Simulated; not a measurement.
# CdO2: magnetic order and moments, part 2 of 2

Aim, for CdO2: find which magnetic order is lowest.

DFT PBE, scalar-relativistic, plane waves, PAW for the base; runs at other levels say so in their headings and inputs. The steps go on from the part before.

### Step 5. Magnetic start with r2SCAN: antiferromagnetic, doubled cell, propagation vector (0, 1/2, 0)

Input file input.yaml:

```yaml
crystal:
  lattice:
    - [3.4762295762, 0.0, 0.0]
    - [-3.4762295762, 6.0210062447, 0.0]
    - [0.0, 0.0, 4.148076]
  atoms:
    - { symbol: Cd, position: [0.0, 0.0, 0.0] }
    - { symbol: O, position: [0.6666666667, 0.1666666667, 0.755781], spin: 1.0 }
    - { symbol: O, position: [0.3333333333, 0.3333333333, 0.244219], spin: 1.0 }
    - { symbol: Cd, position: [0.0, 0.5, 0.0] }
    - { symbol: O, position: [0.6666666667, 0.6666666667, 0.755781], spin: -1.0 }
    - { symbol: O, position: [0.3333333333, 0.8333333333, 0.244219], spin: -1.0 }
basis:
  ecutwfc: 500
kpoints:
  mp_grid: { grid: [12, 6, 10] }
hamiltonian:
  xc: r2scan
scf:
  occupations: { method: gaussian, width: 0.1 }
  lower_state_search: "off"
output:
  forces: true
  stress: true
  eigenvalues: true
  populations: true
  write_density: true
  write_potential: true
  elf: true
  volumetric_format: npy
magnetization:
  spin_polarized: true
```

Launch:

```bash
dft run input.yaml --threads 1 --pin off --max-ram 2560MiB --backend cpu --events-out ev --progress --plain --runs-dir out
```

What it wrote (excerpt; [...] marks lines left out):

```text
Warning: RAYON_NUM_THREADS=1 ignored (pool sized by the plan → 1); use --threads N
[...]
Pseudopotentials: kind: paw
Pseudopotential: Cd, paw, valence charge 20, recommended cutoff 500 eV (meta_gga), Cd.paw
Pseudopotential: O, paw, valence charge 6, recommended cutoff 500 eV (meta_gga), O.paw
Functional definition: r2SCAN
[...]
Crystal: 6 atoms, lattice volume = 86.821 Å³
Basis set: ecut = 500 eV, 2239 PW (Γ), exchange–correlation on 108×216×128 points (64 copies of the dense FFT grid, shifted against one another)
Bands: 41, of which v1, the nominal top of the filled ones, is band 32 counted from 1 (31 counted from 0)
Symmetry: 4 space group operations
Space group: P21/m (ITA 11), of the structure as read, at distance tolerance 4.4e-5 Å
Magnetic group: BNS 11.57 (UNI 64), of the structure as read, at distance tolerance 4.4e-5 Å
k-points: 218 of 720
[...]
Starting moments: Σ|m| = 4 μB on 4 of 6 sites
[...]
Entropy (-TS):   -0.015871 eV (-2.645 meV/atom)
Fermi energy:    6.442527 eV
[...]
--- Forces (eV/Å), atoms counted from 1 ---
  atom   1  Cd     0.00000000     0.00000000     0.00000000
  atom   2  O      0.00000000     0.25293987     0.09529420
  atom   3  O     -0.00000000    -0.25293987    -0.09529420
  atom   4  Cd     0.00000000    -0.00000000    -0.00000000
  atom   5  O      0.00000000     0.25293987     0.09529420
  atom   6  O     -0.00000000    -0.25293987    -0.09529420
[...]
--- Stress (GPa, compression-positive) ---
       -1.672511       0.000000       0.000000
        0.000000       1.382757      -1.488673
        0.000000      -1.488860      -3.317446
  P = ⅓ Tr σ = -1.2024 GPa (-12.024 kbar)
--- Band table (eV; the first three rows and the last of 436) ---
[...]
--- Löwdin populations: 6 sites ---
  site symbol       q [e]    m [muB]
     0     Cd     18.4305     0.0000
     1      O      6.7095     0.8948
     2      O      6.7095     0.8948
     3     Cd     18.4305     0.0000
     4      O      6.7095    -0.8948
     5      O      6.7095    -0.8948
  spilling = 0.004702 (of n_electrons = 64.000000)
```

It took 4.1 min on 1 thread of Arm Neoverse V2, shared host; peak memory 1.3 GiB.

By site:

```csv
atom,moment in the atom's sphere (μB),Löwdin electrons
Cd1,0.00,18.43
O2,0.83,6.71
O3,0.83,6.71
Cd4,0.00,18.43
O5,-0.83,6.71
O6,-0.83,6.71
```

The Löwdin counts miss 0.30 of the 64 electrons, which the atomic orbitals do not span, so they are no charges.

Density in a lattice plane of the grid's cell (edges 6.95 and 4.15 Å, at 0.000 of the third edge), which holds Cd.

Ten even steps from ' ' (0.02 e/Å³) to '@' (26.50 e/Å³):
```
**==..              ..==++==..              ..==
....                  ......                  ..
                                                
                                                
                                                
                                                
                                                
                                                
                                                
....                  ......                  ..
**==..              ..==++==..              ..==
@@**::              ::##@@##::              ::**
```
Columns run along the first of these edges and rows up along the second, over one cell in 24 and 12 even steps from the bottom left corner. Atoms in the plane (fractional): Cd at (0.00, 0.00), Cd at (0.50, 0.00).

ELF in the same plane.

Ten even steps from ' ' (0.01) to '@' (0.92):
```
##**==::..........::==**##**==::..........::==**
====--....--==--....--======--....--==--....--==
::::..  ::++**++::  ..::::::..  ::++**++::....::
        ::==++++--..            ::==++++--..    
          ........                ........      
                                                
        ........                ........        
      ..--++++==::            ..--++++==::      
::::....::++**++::  ..::::::..  ::++**++::  ..::
====--....--==--....--======--....--==--....--==
##**==::..........::==**##**==::..........::==**
@@%%++--..      ..--++%%@@%%++--..      ..--++%%
```
Columns run along the first of these edges and rows up along the second, over one cell in 24 and 12 even steps from the bottom left corner. Atoms in the plane (fractional): Cd at (0.00, 0.00), Cd at (0.50, 0.00).

Both are smooth fields of the valence electrons: close to the nuclei they are not physical.

Spin density (up less down) in a lattice plane of the grid's cell (edges 6.95 and 4.15 Å, at 0.000 of the third edge), which holds Cd.

Ten even steps from ' ' (-0.01 e/Å³) to '@' (0.01 e/Å³):
```
++--::    ::==--..  --++++**##@@@@##++**%%@@**++
==--....::++**++::::--++++**%%%%##==--==####**==
----::--==####==------++****##**==::::++******==
======++**####++----====++++++==--::::==****++++
======++******++========++++++==------==++++++++
========++++++++++========++++++==========++++++
++========++******++======++++++++==------==++++
++====----++####**++======++++****==::::--==++++
**++------==####++--::----==******++::::++**##**
++++--::::++**++::....--====**####==--==##%%%%**
====--  ..--==::    ::--====**@@%%**++##@@@@##**
==::--    ..::..    --..==%%**@@@@%%##%%@@@@**##
```
Columns run along the first of these edges and rows up along the second, over one cell in 24 and 12 even steps from the bottom left corner. Atoms in the plane (fractional): Cd at (0.00, 0.00), Cd at (0.50, 0.00).

Maxima of ELF outside the ion cores: 0.88 beside O, off the lines to its neighbours, 0.6 Å from O; 0.85 in the shell around O, 0.7 Å from O.

Result: -3133.4043 eV/atom at zero smearing, pressure -1.20 GPa, largest force 0.270 eV/Å and no gap on the mesh. Site moments in spheres: O +0.83 (×2), O -0.83 (×2) μB; cell moment 0.00 μB. The log warns that the state wasn't tested for a lower one.

### Step 6. Which state is lowest with r2SCAN

All runs keep the base geometry. A propagation vector, in units of the reciprocal vectors, doubles the cell. Energies are extrapolated to zero smearing. Site moments are spin moments in atom-centred spheres that scale with the neighbour distance.

```csv
start,ends,energy above the lowest (meV/atom),site moments (μB),gap on the mesh (eV),pressure (GPa),CPU time
ferromagnetic,ferromagnetic,0.00,"Cd +0.14, O +0.95 (×2)",metal,-5.0,71 s
"antiferromagnetic, doubled cell, propagation vector (0, 1/2, 0)",antiferromagnetic,86.7,"O +0.83 (×2), O -0.83 (×2)",metal,-1.2,4.1 min
no spin,non-magnetic (imposed),213,none,metal,-9.8,24 s
```

### Step 7. Summary of results

What follows sums up all 2 parts.

| quantity | value |
| --- | --- |
| lowest state with r2SCAN | ferromagnetic; moments Cd +0.14, O +0.95 (×2) μB; metal |

The lowest state with r2SCAN is ferromagnetic, with site moments Cd +0.14, O +0.95 (×2) μB; the best antiferromagnetic state lies 86.7 meV/atom higher. The states are those that the runs reached from these starts; a lower one can exist. Other magnetic orders or occupations could lie lower; they were not searched in full. 
